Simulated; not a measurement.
# Ti2O: Ge on a Ti site, part 2 of 3

What does Ge on a Ti site do to the electrons of Ti2O? The defect is relaxed in a supercell and its densities are compared with the perfect crystal's.

DFT PBE, scalar-relativistic, plane waves, PAW. Earlier steps stand in the parts before.

## 4. The neutral defect

The input, input.yaml:

```yaml
crystal:
  lattice:
    - [8.7582, 0.0, 0.0]
    - [-4.3791, 7.584824, 0.0]
    - [0.0, 0.0, 9.426]
  atoms:
    - { symbol: Ge, position: [0.2224056191, 0.1109036567, 0.1881211448], spin: 0.2 }
    - { symbol: Ti, position: [0.2224342573, 0.1109614786, 0.6341554955] }
    - { symbol: Ti, position: [0.224340193, 0.4402932276, 0.1312663927] }
    - { symbol: Ti, position: [0.222401227, 0.4448084438, 0.6337334445] }
    - { symbol: Ti, position: [0.2243650878, 0.783545827, 0.1312574933] }
    - { symbol: Ti, position: [0.222394492, 0.7770837853, 0.6337170115] }
    - { symbol: Ti, position: [0.5498828498, 0.1090232051, 0.131263159] }
    - { symbol: Ti, position: [0.5563094819, 0.1110091578, 0.6337228332] }
    - { symbol: Ti, position: [0.5498625243, 0.4403330288, 0.1312533991] }
    - { symbol: Ti, position: [0.5563054048, 0.4448167488, 0.6337220406] }
    - { symbol: Ti, position: [0.5557433454, 0.7776177656, 0.133748787] }
    - { symbol: Ti, position: [0.5557681704, 0.7776394685, 0.6294891142] }
    - { symbol: Ti, position: [0.8930624279, 0.1090342458, 0.1312816751] }
    - { symbol: Ti, position: [0.8885829346, 0.1109864919, 0.6337464762] }
    - { symbol: Ti, position: [0.8890677445, 0.4442990912, 0.1302103422] }
    - { symbol: Ti, position: [0.8890938367, 0.4442956998, 0.6352557325] }
    - { symbol: Ti, position: [0.8930631152, 0.7835331298, 0.1312630145] }
    - { symbol: Ti, position: [0.8885717908, 0.7770930253, 0.6337257596] }
    - { symbol: Ti, position: [0.1082178608, 0.2251824867, 0.3734178775] }
    - { symbol: Ti, position: [0.1119709781, 0.2214036558, 0.8649984594] }
    - { symbol: Ti, position: [0.1111188202, 0.5552971769, 0.3626949244] }
    - { symbol: Ti, position: [0.1111284779, 0.5552924958, 0.8660845265] }
    - { symbol: Ti, position: [0.1082161584, 0.8825108064, 0.3734717059] }
    - { symbol: Ti, position: [0.1119802735, 0.8900264132, 0.8649794399] }
    - { symbol: Ti, position: [0.4508350617, 0.2251675924, 0.3734429398] }
    - { symbol: Ti, position: [0.443362165, 0.2214118446, 0.8649846901] }
    - { symbol: Ti, position: [0.4444609715, 0.5550230564, 0.3653121797] }
    - { symbol: Ti, position: [0.4465058121, 0.5591215318, 0.8618048211] }
    - { symbol: Ti, position: [0.4444661958, 0.8889261751, 0.365305072] }
    - { symbol: Ti, position: [0.446521564, 0.8868701245, 0.861802638] }
    - { symbol: Ti, position: [0.7780890901, 0.2222707239, 0.362722025] }
    - { symbol: Ti, position: [0.7780966376, 0.2222589545, 0.8660715008] }
    - { symbol: Ti, position: [0.7780793858, 0.5552848184, 0.3627160599] }
    - { symbol: Ti, position: [0.7780728805, 0.5553093766, 0.8660881751] }
    - { symbol: Ti, position: [0.7783750394, 0.8889239124, 0.3653114238] }
    - { symbol: Ti, position: [0.7742335962, 0.8868647615, 0.8618227438] }
    - { symbol: O, position: [-0.0083301267, -0.0044176177, -0.0115637405], spin: 0.2 }
    - { symbol: O, position: [-0.0002086912, -0.0003388729, 0.5013820183] }
    - { symbol: O, position: [0.001315759, 0.3320710445, -0.0007335907] }
    - { symbol: O, position: [-0.0017681998, 0.3351582819, 0.5005466745] }
    - { symbol: O, position: [0.0013327788, 0.6687524501, -0.0007383193] }
    - { symbol: O, position: [-0.0017711111, 0.6625385053, 0.5005346331] }
    - { symbol: O, position: [0.33781566, -0.0044184251, -0.0115851735], spin: 0.2 }
    - { symbol: O, position: [0.3337732846, -0.0003708537, 0.5013744842] }
    - { symbol: O, position: [0.3378041357, 0.3417160866, -0.0115686694], spin: 0.2 }
    - { symbol: O, position: [0.3337392975, 0.3336105458, 0.5013821058] }
    - { symbol: O, position: [0.3326298096, 0.6660536859, 0.0003865745] }
    - { symbol: O, position: [0.3318553868, 0.6656706265, 0.4979966623] }
    - { symbol: O, position: [0.6673162585, 0.0007229841, 0.000348356] }
    - { symbol: O, position: [0.6677216207, 0.0015311061, 0.4980023931] }
    - { symbol: O, position: [0.6646170292, 0.3320452207, -0.0007440611] }
    - { symbol: O, position: [0.6708382517, 0.3351592345, 0.5005342171] }
    - { symbol: O, position: [0.6673044711, 0.6660657962, 0.0003582145] }
    - { symbol: O, position: [0.6677068559, 0.6656769339, 0.4980092231] }
magnetization:
  spin_polarized: true
basis:
  ecutwfc: 420
  fft_grid_basis: typed
kpoints:
  mp_grid: { grid: [3, 3, 1] }
hamiltonian:
  xc: pbe
  pseudopotentials: { kind: paw }
scf:
  occupations: { method: gaussian, width: 0.05 }
output:
  forces: true
  stress: false
  eigenvalues: true
  bader: true
  write_density: true
  volumetric_format: npy
  populations: true
```

The run is started by

```bash
$ dft run input.yaml --threads 8 --pin off --max-ram 16384MiB --backend cpu --events-out ev --progress --plain --runs-dir out
```

The log of the run:

```text
Warning: RAYON_NUM_THREADS=8 ignored (pool sized by the plan → 8); use --threads N
[... 10 set-up lines as earlier in the session ...]
Crystal: 54 atoms, lattice volume = 626.164 Å³
Basis set: ecut = 420 eV, 12253 PW (Γ), exchange–correlation on 120×120×128 points (8 copies of the dense FFT grid, shifted against one another)
Bands: 326, of which v1, the nominal top of the filled ones, is band 271 counted from 1 (270 counted from 0)
[... 2 set-up lines as earlier in the session ...]
Magnetic group: BNS 1.1 (UNI 1), of the structure as read, at distance tolerance 8.6e-5 Å
k-points: 5 of 9 (time reversal used)
[... 7 set-up lines as earlier in the session ...]
Initial density: superposition of atomic densities (chi_scale 0.1, normalization cell, long waves kept (reshape's long-wave potential 0.23 eV rms))
Starting moments: Σ|m| = 0.8 μB on 4 of 54 sites
[... 2 set-up lines as earlier in the session ...]
SCF iter   1: F=—  HF=-102120.333624 eV  |F-HF|=—  |Δ(HF+E_count)|=         —  Δρ=8.85e-2 (↑8.85e-2 ↓8.61e-2)  dr2=4.06e2  dr2_m=5.89e-2  M=0.015 μB ∫|m|=0.285 μB  β_m=0.30  ethr=3.10e-3  ⟨swp⟩=5.0  Hψ=12350  notcnv=0
Mixer restart at iter 1: flushing history
preconditioner: auto → Resta (q_TF=auto, 2.663 Å⁻¹)  ε∞=12.1  [insulator: Δε(μ)=0.088 eV  Ē_g=7.200 eV  σ=0.050 eV  W_gap=0.76  n_scr=210 (ndim 8)  ℏωp=24.0 eV  f_vac=0.000  D(μ)=12.74/eV (n_scr^D=70)  ε∞_Penn≈12.1]
spin=Collinear: Resta preconditioning applied to the charge; magnetization (m = ρ↑ − ρ↓) channel mixes plain (no charge-response kernel on spin).
SCF iter   2: F=—  HF=-102067.473143 eV  |F-HF|=—  |Δ(HF+E_count)|=    5.29e1  Δρ=3.14e-2 (↑3.14e-2 ↓2.96e-2)  dr2=9.39e1  dr2_m=4.46e-2  M=0.017 μB ∫|m|=0.138 μB  β_m=0.37  ethr=3.10e-3  ⟨swp⟩=3.8  Hψ=6232  notcnv=0  defer=430
[... 14 lines left out ...]
SCF iter  17: F=—  HF=-102047.614741 eV  |F-HF|=—  |Δ(HF+E_count)|=   2.27e-7  Δρ=3.17e-6 (↑3.15e-6 ↓3.17e-6)  dr2=7.28e-7  dr2_m=4.59e-11  M=-0.000 μB ∫|m|=0.000 μB  β_m=0.52  ethr=1.65e-10  ⟨swp⟩=2.2  Hψ=4342  notcnv=0  defer=438
SCF iter  18: F=—  HF=-102047.614741 eV  |F-HF|=—  |Δ(HF+E_count)|=   8.13e-9  Δρ=1.79e-6 (↑1.79e-6 ↓1.75e-6)  dr2=1.17e-7  dr2_m=1.82e-11  M=-0.000 μB ∫|m|=0.000 μB  β_m=0.47  ethr=1.34e-10  ⟨swp⟩=2.0  Hψ=3756  notcnv=0  defer=438
SCF iter  19: F=-102047.614741 eV  HF=-102047.614741 eV  |F-HF|=3.16e-8  |Δ(HF+E_count)|=   4.55e-9  Δρ=9.47e-7 (↑9.36e-7 ↓9.47e-7)  dr2=4.36e-8  dr2_m=7.95e-12  M=-0.000 μB ∫|m|=0.000 μB  ethr=1.85e-11  ⟨swp⟩=16.7  Hψ=14595  notcnv=0
SCF 1 converged in 19 iterations: F = -102047.614741 eV  dr2 = 4.36e-8
WARN: the starting moments were not kept: the SCF closed with an absolute magnetisation of 2.4e-5 μB, where they sum to 0.8 μB in size (4 sites). That is at most 0.1 of that sum. Measured as dr2_m measures the in/out step, that magnetisation stands 9.1e-12 eV from none, at or under the dr2_threshold of 1.0e-7 eV: it is no larger than a step whose dr2_m would equal this threshold. The system may hold no moment; this SCF shows only that its start led to no more than that. To try another start: raise the starting moments (crystal.atoms[].spin, magnetization.per_species, magnetization.initial_magnetization, or on a non-collinear deck that types none of these the spinor_matrix: blocks that start its atoms; where the total moment is fixed, keep their sum and leave initial_magnetization as it is; typed ones take the place of any that the run laid by itself, positive ones on a crystal's lanthanoids without a Hubbard term where scf.initial_density.shell_occupations: [] is typed) or, if the notice of its spin-set hold's release reads "site moments contracting" or "site moments show no strong build", lengthen the hold (scf.mixing.spin_hold: { on: { confirm: 4 } }). Each may lead to a state that holds a moment. A second SCF, from the converged charge density, with the starting moments and any scf.initial_density.shell_occupations laid on it anew, would have followed, and was not run: the deck does not ask for one (magnetization.retry_lost_moments is false, the default). To let it run, set magnetization.retry_lost_moments: true and run the deck again, where that key's refused combinations let it; where memory then withholds it, that run's warning says so.
SCF converged after 19 iterations
Magnetization: -0.0000 μB (271.0000 up, 271.0000 down)
Absolute magnetization: 0.0000 μB (∫|ρ↑−ρ↓|, with the PAW one-centre terms)
Spin contamination: 0.0000 ħ² per cell (⟨S²⟩ above its minimum at these occupations)
Per-site moments (μB) at R_I (Å): [(4.4108182469935195e-8, 1.0148958562740396), (5.405291712413383e-7, 0.8670395244111201), (-1.29360872992235e-7, 0.8656167141020426), (4.2201331010064625e-7, 0.8657940637640464), (-1.5643736236349056e-7, 0.8656217070261446), (4.0602816739439433e-7, 0.8657973982362738), (-1.5816401282268525e-7, 0.8657084616196816), (4.0580308274664864e-7, 0.8657877874364449), (-1.201671446593519e-7, 0.8656223095999871), (4.067988333190693e-7, 0.865843552335856), (4.7230893628536527e-7, 0.8695859553432702), (7.649762201705412e-7, 0.8672225475007671), (-1.4212601557278082e-7, 0.8656838716400375), (3.9654836804076626e-7, 0.8658187637483167), (7.637287882327793e-7, 0.8674131004588511), (3.084026502606419e-7, 0.8606065124422417), (-1.2303759654457861e-7, 0.8656127352197154), (3.9125267371241635e-7, 0.8658573709560108), (-7.565993727319936e-7, 0.8473262267647697), (-5.610923629466106e-7, 0.8545535869375736), (1.6833092520566415e-7, 0.8681762478595547), (-1.3314427601978882e-7, 0.8677361561580285), (-7.553373515220468e-7, 0.8472034065204591), (-5.524054447121535e-7, 0.8545816586878084), (-7.681266182401606e-7, 0.8473461821380606), (-5.566884899656596e-7, 0.8545576620108161), (2.439625068375386e-7, 0.8683757021477417), (-7.617792242443934e-7, 0.8396962617313505), (2.743423693972489e-7, 0.8683982223068942), (-7.521353363117581e-7, 0.8396937814948923), (1.5269082669971171e-7, 0.8681335116224931), (-1.302722544363148e-7, 0.8677637909347615), (1.3020794755609536e-7, 0.868225933958184), (-1.1186291318742265e-7, 0.8677199850053234), (2.472573930168869e-7, 0.8683905944860404), (-7.405720484257831e-7, 0.8397447692453194), (7.981965621707936e-9, 0.8397447692453194), (1.638921643517075e-8, 0.8635233729283959), (-1.0267577449259451e-8, 0.8662949030130287), (-9.987704267272245e-9, 0.8473262267647697), (-5.0824507851939065e-9, 0.8663045085202131), (-8.899843515154943e-9, 0.8472034065204591), (9.664600333360534e-9, 0.8396937814948923), (1.4115092688045423e-8, 0.863477730004391), (8.795060703165084e-9, 0.8396962617313505), (1.4672893891077836e-8, 0.8635112805129538), (9.741844804247688e-10, 0.8677361561580285), (-5.3313454967787726e-8, 0.8672891083919321), (7.362202763701892e-10, 0.8677637909347615), (-5.103493068920052e-8, 0.8672225475007671), (-8.06259174582256e-9, 0.8663022162079341), (-9.356445185409087e-9, 0.8473461821380606), (-1.8943480950867936e-10, 0.8677199850053234), (-5.0392861562134235e-8, 0.8672310932296611)]
Free energy (F): -102047.614741 eV
Harris-Foulkes:  -102047.614741 eV  (|F-HF|=3.16e-8)
Internal energy: -102047.591445 eV  (E = F + TS)
E sigma→0 (E₀):  -102047.603093 eV
Entropy (-TS):   -0.023296 eV (-0.431 meV/atom)
Fermi energy:    16.010528 eV
--- Per-component energies (eV) ---
  E_band       = -4208.456769
  E_kinetic    = 12933.472967
  E_local      = -31820.197748  (includes V_loc(G=0)·N_el)
  E_nonlocal   = 1548.252544
  E_hartree    = 13086.951291
  E_xc         = -4870.709324
  E_vxc        = -6105.230749  (∫ρ·V_xc dr)
  E_paw        = -41536.266175  (= ΣΔE_a)
  E_vpaw       = -6938.700243  (= ΣTr[D̂ρ^β])
  E_aug_tail   = 0.047697  (compensation charges beyond the density's cutoff)
  E_ewald      = -51389.142696
  E_smearing   = -0.023296  (= −TS)
  E_closure    = -0.000000  (closes the sum)
  Σ components = -102047.614741   (vs F -102047.614741, Δ=0.00e0)
--- Forces (eV/Å), atoms counted from 1 ---
  atom   1  Ge     0.00023160     0.00083466     0.00045532
  atom   2  Ti    -0.00007609     0.00007215     0.00378838
  atom   3  Ti     0.00115910     0.00307723    -0.00680799
  atom   4  Ti     0.00828248    -0.00493905     0.00405766
  atom   5  Ti     0.00145532    -0.00126340    -0.00553985
  atom   6  Ti     0.00083273     0.00974712     0.00515534
  atom   7  Ti    -0.00144006    -0.00078239    -0.00673152
  atom   8  Ti    -0.00796557    -0.00660233     0.00434141
  atom   9  Ti    -0.00141877    -0.00047173    -0.00524756
  atom  10  Ti    -0.00852958    -0.00576006     0.00452266
  atom  11  Ti     0.00075488    -0.00021026     0.01169736
  atom  12  Ti    -0.00049642    -0.00080595     0.02261245
  atom  13  Ti    -0.00074530    -0.00174832    -0.00925602
  atom  14  Ti     0.00859928    -0.00475774     0.00258987
  atom  15  Ti     0.00234410    -0.00031911    -0.01614780
  atom  16  Ti     0.00024268     0.00037919    -0.01162188
  atom  17  Ti    -0.00082010    -0.00001651    -0.00642381
  atom  18  Ti     0.00142574     0.00970971     0.00416695
  atom  19  Ti     0.00569432    -0.00414656     0.00790235
  atom  20  Ti    -0.00929523     0.00547849    -0.01738549
  atom  21  Ti    -0.00371955    -0.00189022     0.00116784
  atom  22  Ti     0.00218439     0.00279322    -0.00493664
  atom  23  Ti    -0.00129034     0.00697683     0.00358095
  atom  24  Ti    -0.00242347    -0.00997772    -0.01619473
  atom  25  Ti    -0.00321091    -0.00245825     0.00463534
  atom  26  Ti     0.00743404     0.00607031    -0.01709457
  atom  27  Ti     0.00009706     0.00620450     0.00321087
  atom  28  Ti    -0.00011537    -0.01744795    -0.00729777
  atom  29  Ti     0.00527712    -0.00303137     0.00363021
  atom  30  Ti    -0.01611125     0.00799417    -0.00763492
  atom  31  Ti    -0.00047956     0.00410044    -0.00105478
  atom  32  Ti    -0.00172870    -0.00317353    -0.00298588
  atom  33  Ti     0.00290975    -0.00088307    -0.00012658
  atom  34  Ti    -0.00194651     0.00119953    -0.00524706
  atom  35  Ti    -0.00581212    -0.00298678     0.00381262
  atom  36  Ti     0.01853860     0.00912626    -0.00862913
  atom  37  O     -0.00993896    -0.00621056    -0.00361267
  atom  38  O     -0.01303973    -0.00867488     0.01693472
  atom  39  O      0.00386977    -0.00317938    -0.00506228
  atom  40  O     -0.00504982     0.00298379     0.00687537
  atom  41  O     -0.00088290     0.00342851    -0.00526255
  atom  42  O     -0.00100372    -0.00599228     0.00854520
  atom  43  O      0.01024468    -0.00560501    -0.00238528
  atom  44  O      0.01127583    -0.00669721     0.01754240
  atom  45  O      0.00056683     0.01075957    -0.00311435
  atom  46  O      0.00065251     0.01454356     0.01640275
  atom  47  O      0.00326034     0.00224055    -0.00318787
  atom  48  O     -0.00211357    -0.00138706     0.00597229
  atom  49  O     -0.00058759    -0.00154469     0.00110926
  atom  50  O     -0.00020375     0.00287286     0.00584710
  atom  51  O     -0.00191910    -0.00088419    -0.00491134
  atom  52  O      0.00410421     0.00297848     0.00791354
  atom  53  O     -0.00197927     0.00171228    -0.00000363
  atom  54  O      0.00290650    -0.00143563     0.00483004
  max |Σ_I F_I| component: 6.04e-4 eV/Å
--- Band table (eV; the first three rows and the last of 10) ---
[... 4 lines left out ...]
--- Löwdin populations: 54 sites ---
  site symbol       q [e]    m [muB]
     0     Ge     14.3424     0.0000
     1     Ti     11.5413     0.0000
     2     Ti     11.4829    -0.0000
     3     Ti     11.5394     0.0000
     4     Ti     11.4828    -0.0000
     5     Ti     11.5394     0.0000
     6     Ti     11.4829    -0.0000
     7     Ti     11.5394     0.0000
     8     Ti     11.4829    -0.0000
     9     Ti     11.5394     0.0000
    10     Ti     11.5108     0.0000
    11     Ti     11.5386     0.0000
    12     Ti     11.4830    -0.0000
    13     Ti     11.5394     0.0000
    14     Ti     11.5270     0.0000
    15     Ti     11.5248     0.0000
    16     Ti     11.4829    -0.0000
    17     Ti     11.5395     0.0000
    18     Ti     11.4970    -0.0000
    19     Ti     11.4832    -0.0000
    20     Ti     11.5332     0.0000
    21     Ti     11.5321    -0.0000
    22     Ti     11.4969    -0.0000
    23     Ti     11.4833    -0.0000
    24     Ti     11.4970    -0.0000
    25     Ti     11.4832    -0.0000
    26     Ti     11.5314     0.0000
    27     Ti     11.5264    -0.0000
    28     Ti     11.5314     0.0000
    29     Ti     11.5264    -0.0000
    30     Ti     11.5331     0.0000
    31     Ti     11.5322    -0.0000
    32     Ti     11.5332     0.0000
    33     Ti     11.5322    -0.0000
    34     Ti     11.5314     0.0000
    35     Ti     11.5263    -0.0000
    36      O      6.6826     0.0000
    37      O      6.6771     0.0000
    38      O      6.6857    -0.0000
    39      O      6.6764    -0.0000
    40      O      6.6857    -0.0000
    41      O      6.6763    -0.0000
    42      O      6.6825     0.0000
    43      O      6.6770     0.0000
    44      O      6.6826     0.0000
    45      O      6.6771     0.0000
    46      O      6.6886     0.0000
    47      O      6.6900    -0.0000
    48      O      6.6886     0.0000
    49      O      6.6900    -0.0000
    50      O      6.6857    -0.0000
    51      O      6.6763    -0.0000
    52      O      6.6886     0.0000
    53      O      6.6899    -0.0000
  spilling = 0.007880 (of n_electrons = 542.000000)
--- Bader charges: 54 sites ---
  site symbol  charge [e]  shift [e]    m [muB]
     0     Ge     -1.1999     0.0020     0.0000
     1     Ti      0.6821     0.0001     0.0000
     2     Ti      0.7892     0.0001     0.0000
     3     Ti      0.6949     0.0001     0.0000
     4     Ti      0.7895     0.0001     0.0000
     5     Ti      0.6949     0.0001     0.0000
     6     Ti      0.7890     0.0001     0.0000
     7     Ti      0.6949     0.0001     0.0000
     8     Ti      0.7892     0.0001     0.0000
     9     Ti      0.6948     0.0001     0.0000
    10     Ti      0.7451     0.0001     0.0000
    11     Ti      0.7129     0.0001     0.0000
    12     Ti      0.7889     0.0001     0.0000
    13     Ti      0.6947     0.0001     0.0000
    14     Ti      0.7082     0.0001     0.0000
    15     Ti      0.7140     0.0000     0.0000
    16     Ti      0.7892     0.0001     0.0000
    17     Ti      0.6948     0.0001     0.0000
    18     Ti      1.0374     0.0004     0.0000
    19     Ti      0.7961     0.0001     0.0000
    20     Ti      0.7014     0.0001     0.0000
    21     Ti      0.7056     0.0001     0.0000
    22     Ti      1.0378     0.0004     0.0000
    23     Ti      0.7957     0.0001     0.0000
    24     Ti      1.0377     0.0004     0.0000
    25     Ti      0.7959     0.0001     0.0000
    26     Ti      0.7435     0.0001     0.0000
    27     Ti      0.7097     0.0001     0.0000
    28     Ti      0.7434     0.0001     0.0000
    29     Ti      0.7097     0.0001     0.0000
    30     Ti      0.7017     0.0001     0.0000
    31     Ti      0.7054     0.0001     0.0000
    32     Ti      0.7015     0.0001     0.0000
    33     Ti      0.7056     0.0001     0.0000
    34     Ti      0.7435     0.0001     0.0000
    35     Ti      0.7101     0.0001     0.0000
    36      O     -1.3646     0.0003     0.0000
    37      O     -1.4187     0.0001     0.0000
    38      O     -1.4236     0.0001     0.0000
    39      O     -1.4142     0.0001     0.0000
    40      O     -1.4236     0.0001     0.0000
    41      O     -1.4143     0.0001     0.0000
    42      O     -1.3646     0.0003     0.0000
    43      O     -1.4187     0.0001     0.0000
    44      O     -1.3646     0.0003     0.0000
    45      O     -1.4187     0.0001     0.0000
    46      O     -1.4117     0.0002     0.0000
    47      O     -1.4165     0.0002     0.0000
    48      O     -1.4117     0.0002     0.0000
    49      O     -1.4165     0.0002     0.0000
    50      O     -1.4236     0.0001     0.0000
    51      O     -1.4142     0.0001     0.0000
    52      O     -1.4117     0.0002     0.0000
    53      O     -1.4165     0.0002     0.0000
  estimated error of the sums over rays = 8.6e-4 e
```

It took 2.1 min on 8 threads of Intel Xeon 6975P-C (Granite Rapids), shared host; peak memory 7.6 GiB.

Density of the defect cell less that of the perfect one in a lattice plane of the grid's cell (edges 8.76 and 9.43 Å, at 0.109 of the third edge), which holds Ge and Ti.

Ten even steps from ' ' (-6.52 e/Å³) to '@' (32.80 e/Å³):
```
............................................
............................................
............................................
............................................
............................................
............................................
............................................
............................................
............................................
............................................
............................................
............................................
............................................
............................................
..........::................................
........==@@::..............................
..........::  ..............................
........      ..............................
............................................
............................................
```
Columns run along the first of these edges and rows up along the second, over one cell in 22 and 20 even steps from the bottom left corner. Atoms in the plane (fractional): Ge at (0.22, 0.19), Ti at (0.22, 0.63), Ti at (0.55, 0.13), Ti at (0.56, 0.63), Ti at (0.89, 0.13), Ti at (0.89, 0.63).

[end of part 2 of 3]
